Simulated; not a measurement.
# MgSe (F-43m): how far a G0W0 gap depends on its settings, part 2 of 2

Plane waves.

## (5) From PBE, 15 empty bands, 60 eV

Contents of input.yaml:

```yaml
crystal:
  lattice:
    - [0.0, 2.97354065, 2.97354065]
    - [2.97354065, 0.0, 2.97354065]
    - [2.97354065, 2.97354065, 0.0]
  atoms:
    - { symbol: Mg, position: [0.0, 0.0, 0.0] }
    - { symbol: Se, position: [0.25, 0.25, 0.25] }
kpoints:
  mp_grid: { grid: [4, 4, 4] }
hamiltonian:
  xc: pbe
scf:
  occupations: { method: fixed }
gw:
  n_empty_bands: 15
  ecut_chi: 60
  qp_bands: [v1, c1]
  qp_kpoints: band_edges
  screening: { model: contour_deformation }
```

Launch:

```sh
> dft run input.yaml --threads 4 --pin off --max-ram 4608MiB --backend cpu --events-out ev --progress --plain --runs-dir out
```

The log of the run:

```text
Warning: RAYON_NUM_THREADS=4 ignored (pool sized by the plan → 4); use --threads N
Engine: dft, aarch64-unknown-linux-gnu
Pseudopotentials: kind: paw
Pseudopotential: Mg, paw, valence charge 10, recommended cutoff 420 eV (normal), Mg.paw
Pseudopotential: Se, paw, valence charge 16, recommended cutoff 420 eV (normal), Se.paw
Functional definition: PBE
  parameter kappa = 0.804
  parameter beta = 0.06672455060314922
  exchange = pbe_x(kappa = kappa, mu = beta*pi^2/3)
  correlation = pbe_c(beta = beta)
Crystal: 2 atoms, lattice volume = 52.584 Å³
Basis set: ecut = 420 eV, 965 PW (Γ)
Bands: 17, of which v1, the nominal top of the filled ones, is band 13 counted from 1 (12 counted from 0)
Symmetry: 24 space group operations
Space group: F-43m (ITA 216), of the structure as read, at distance tolerance 3.7e-5 Å
k-points: 8 of 64 (time reversal used)
Non-local potential: Mg, projectors of the file, l = 0: 3, l = 1: 2, l = 2: 1
Non-local potential: Se, projectors of the file, l = 0: 2, l = 1: 2, l = 2: 3, l = 3: 1
PAW form: soft (Blöchl's): semilocal exchange-correlation on the pseudo side does not see the compensation charge
PAW one-centre angular grid: Mg, 110 points (default); XC on 64 Gauss nodes
PAW one-centre angular grid: Se, 590 points (default); XC on 64 Gauss nodes
Initial density: superposition of atomic densities (neutral atoms: chi_scale 0, normalization atom), corrected by the library's trained network
Initial wavefunctions: pseudopotential atomic-orbital guess
Functional: x = pbe(κ = 0.804, μ = 0.2195149727645171), c = pbe(β = 0.06672455060314922)
SCF iter   1: F=—  HF=-7395.367111 eV  |F-HF|=—  |Δ(HF+E_count)|=         —  Δρ=4.84e-4  dr2=7.87e-5  ethr=1.77e-3  ⟨swp⟩=4.9  Hψ=590  notcnv=0  defer=11
preconditioner: auto → none  [insulator: Δε(μ)=2.640 eV  Ē_g=10.625 eV  n_scr=14 (ndim 8)  ℏωp=14.5 eV  f_vac=0.120  ε∞_Penn≈2.9]
SCF iter   2: F=—  HF=-7395.366602 eV  |F-HF|=—  |Δ(HF+E_count)|=   5.09e-4  Δρ=3.03e-4  dr2=5.26e-5  ethr=3.03e-7  ⟨swp⟩=3.0  Hψ=347  notcnv=0  defer=13
SCF iter   3: F=—  HF=-7395.366575 eV  |F-HF|=—  |Δ(HF+E_count)|=   2.72e-5  Δρ=1.85e-4  dr2=1.29e-5  ethr=2.02e-7  ⟨swp⟩=2.2  Hψ=219  notcnv=0  defer=13
SCF iter   4: F=—  HF=-7395.366567 eV  |F-HF|=—  |Δ(HF+E_count)|=   7.60e-6  Δρ=5.29e-5  dr2=7.55e-7  ethr=4.94e-8  ⟨swp⟩=2.0  Hψ=253  notcnv=0  defer=15
SCF iter   5: F=—  HF=-7395.366568 eV  |F-HF|=—  |Δ(HF+E_count)|=   7.06e-7  Δρ=4.11e-5  dr2=8.59e-7  ethr=2.91e-9  ⟨swp⟩=2.0  Hψ=192  notcnv=0  defer=15
SCF iter   6: F=—  HF=-7395.366567 eV  |F-HF|=—  |Δ(HF+E_count)|=   4.32e-7  Δρ=2.06e-5  dr2=2.03e-7  ethr=2.91e-9  ⟨swp⟩=3.0  Hψ=242  notcnv=0  defer=15
SCF iter   7: F=-7395.366567 eV  HF=-7395.366567 eV  |F-HF|=8.82e-11  |Δ(HF+E_count)|=   1.41e-7  Δρ=6.72e-7  dr2=1.46e-10  ethr=3.85e-10  ⟨swp⟩=6.6  Hψ=535  notcnv=0
SCF 1 converged in 7 iterations: F = -7395.366567 eV  dr2 = 1.46e-10
NSCF: frozen V_eff on 8 k-points
G₀W₀ screening: q 1/8
G₀W₀ screening: q 2/8 (q-point 5)
G₀W₀ screening: q 3/8 (q-point 6)
G₀W₀ screening: q 4/8 (q-point 2)
G₀W₀ screening: q 5/8 (q-point 4)
G₀W₀ screening: q 6/8 (q-point 8)
G₀W₀ screening: q 7/8 (q-point 3)
G₀W₀ screening: q 8/8 (q-point 7)
G₀W₀ self-energy: k 1/5
G₀W₀ self-energy: k 2/5
G₀W₀ self-energy: k 3/5
G₀W₀ self-energy: k 4/5
G₀W₀ self-energy: k 5/5
NSCF: frozen V_eff on 1 k-points
SCF converged after 7 iterations
Free energy (F): -7395.366567 eV
Harris-Foulkes:  -7395.366567 eV  (|F-HF|=8.82e-11)
Internal energy: -7395.366567 eV  (E = F + TS)
E sigma→0 (E₀):  -7395.366567 eV
Fermi energy:    4.178259 eV
--- Per-component energies (eV) ---
  E_band       = -772.622362
  E_kinetic    = 195.916136
  E_local      = -4409.470493  (includes V_loc(G=0)·N_el)
  E_nonlocal   = -501.295065
  E_hartree    = 1943.515316
  E_xc         = -134.136909
  E_vxc        = -136.798928  (∫ρ·V_xc dr)
  E_paw        = -2203.186003  (= ΣΔE_a)
  E_vpaw       = 191.996538  (= ΣTr[D̂ρ^β])
  E_aug_tail   = -0.000583  (compensation charges beyond the density's cutoff)
  E_ewald      = -2286.708966
  E_smearing   = -0.000000  (= −TS)
  E_closure    = 0.000000  (closes the sum)
  Σ components = -7395.366567   (vs F -7395.366567, Δ=0.00e0)
--- Band table (eV; the first three rows and the last of 8) ---
  k-point 0: bands = ["-70.2130", "-41.3171", "-41.3171", "-41.3171", "-41.3127", "-41.3127", "-36.9669", "-36.9669", "-36.9669", "-7.4235", "4.1783", "4.1783", "4.1783", "6.8194", "11.3001", "11.3001", "11.3001"]
  k-point 1: bands = ["-70.2130", "-41.3170", "-41.3170", "-41.3169", "-41.3127", "-41.3127", "-36.9678", "-36.9671", "-36.9671", "-7.1624", "2.2108", "3.9838", "3.9838", "8.3561", "11.3439", "11.5581", "11.5581"]
  k-point 2: bands = ["-70.2130", "-41.3170", "-41.3170", "-41.3168", "-41.3127", "-41.3127", "-36.9687", "-36.9672", "-36.9672", "-6.8635", "0.9793", "3.8142", "3.8142", "8.4047", "11.1147", "11.1147", "12.3560"]
  k-point 7: bands = ["-70.2130", "-41.3169", "-41.3168", "-41.3167", "-41.3128", "-41.3127", "-36.9685", "-36.9678", "-36.9676", "-6.6747", "1.7042", "2.3081", "2.7886", "9.3806", "11.3112", "11.7171", "11.8891"]
--- G₀W₀: contour deformation, 6 samples at zero and on the imaginary axis and 2 off it, 64 q-points, 15 empty bands' worth ---
  eigenvalues of the whole cell's RPA ε∞ on this k-mesh (on a slab, of 1 + 4πα/V) = 4.9349, 4.9349, 4.9349; static W/v taken at q = 0 is 0.202639
  bands read: the sum over 28 bands ends inside a degenerate multiplet in 4 slots, whose members it reads at an even weight; the widest, k=0: bands 28 to 30 (counted from 1) at 1/3 each
  gw.qp_kpoints: band_edges: 5 of 8 stored k-points solved, in 1 pass; an edge of the gap read off the rows below is read off those points alone
    valence top: of the k-points left out ik 3 came nearest to being solved in a further pass, in band 13 (counted from 1, as in the quasiparticle table): it holds the edge there only if its correction is more favourable than any solved in that band by at least 0.615 eV; those differ by 0.218 eV
    conduction bottom: of the k-points left out ik 3 came nearest to being solved in a further pass, in band 14 (counted from 1, as in the quasiparticle table): it holds the edge there only if its correction is more favourable than any solved in that band by at least 1.698 eV; those differ by 0.437 eV
    ik  band        ε_KS         Σx   Σc(E_QP)       V_xc       Z   E_QP_lin       E_QP  E_QP is
     0    13      4.1783   -17.4886     2.6250   -14.5554  0.7770     3.8685     3.8700  root
     0    14      6.8194    -6.6506    -2.9769   -10.4932  0.8095     7.6956     7.6852  root
     1    13      3.9838   -17.3844     2.6561   -14.3818  0.7751     3.6354     3.6374  root
     1    14      8.3561    -6.6883    -3.0884   -10.7750  0.8038     9.3701     9.3544  root
     2    13      3.8142   -17.3426     2.7008   -14.2610  0.7731     3.4309     3.4333  root
     2    14      8.4047    -5.8881    -3.1292   -10.0040  0.8069     9.4065     9.3915  root
     5    13      3.7926   -17.2782     2.6861   -14.2090  0.7732     3.4070     3.4094  root
     5    14      9.7079    -5.4912    -3.3338    -9.8642  0.7992    10.7664    10.7470  root
     6    13      3.0755   -16.8215     2.8461   -13.4494  0.7650     2.5444     2.5495  root
     6    14      7.6149    -4.0206    -2.9764    -7.5989  0.8108     8.2219     8.2168  root
```

Run time: 1.4 s. Hardware: 4 threads of Arm Neoverse V2, shared host; peak memory 0.29 GiB.

On its 4×4×4 mesh the gap goes from 2.64 eV (PBE) to 3.82 eV, a shift of +1.18 eV, with 15 empty bands and a screening cutoff of 60 eV. The renormalisation factors Z of the two edge bands lie between 0.77 and 0.81.

## (6) Results

What follows sums up all 2 parts.

| start | potentials | frequencies | empty bands | cutoff (eV) | mesh | Kohn-Sham gap (eV) | G0W0 gap (eV) |
| --- | --- | --- | --- | --- | --- | --- | --- |
| LDA | PAW | full | 120 | 150 | 4×4×4 | 2.37 | 3.89 |
| PBE | PAW | full | 60 | 80 | 4×4×4 | 2.64 | 3.95 |
| PBE | PAW | full | 15 | 60 | 4×4×4 | 2.64 | 3.82 |

Gaps are those on each run's own mesh. Runs that failed or were set aside have no row.

**Reading.** Over the runs in the table the G0W0 gap on the mesh spans 3.82 to 3.95 eV, and the shift from the starting levels +1.17 to +1.52 eV; where more than one setting differs between two runs, no single one explains their difference. No extrapolation in bands, cutoff or mesh was made for G0W0.
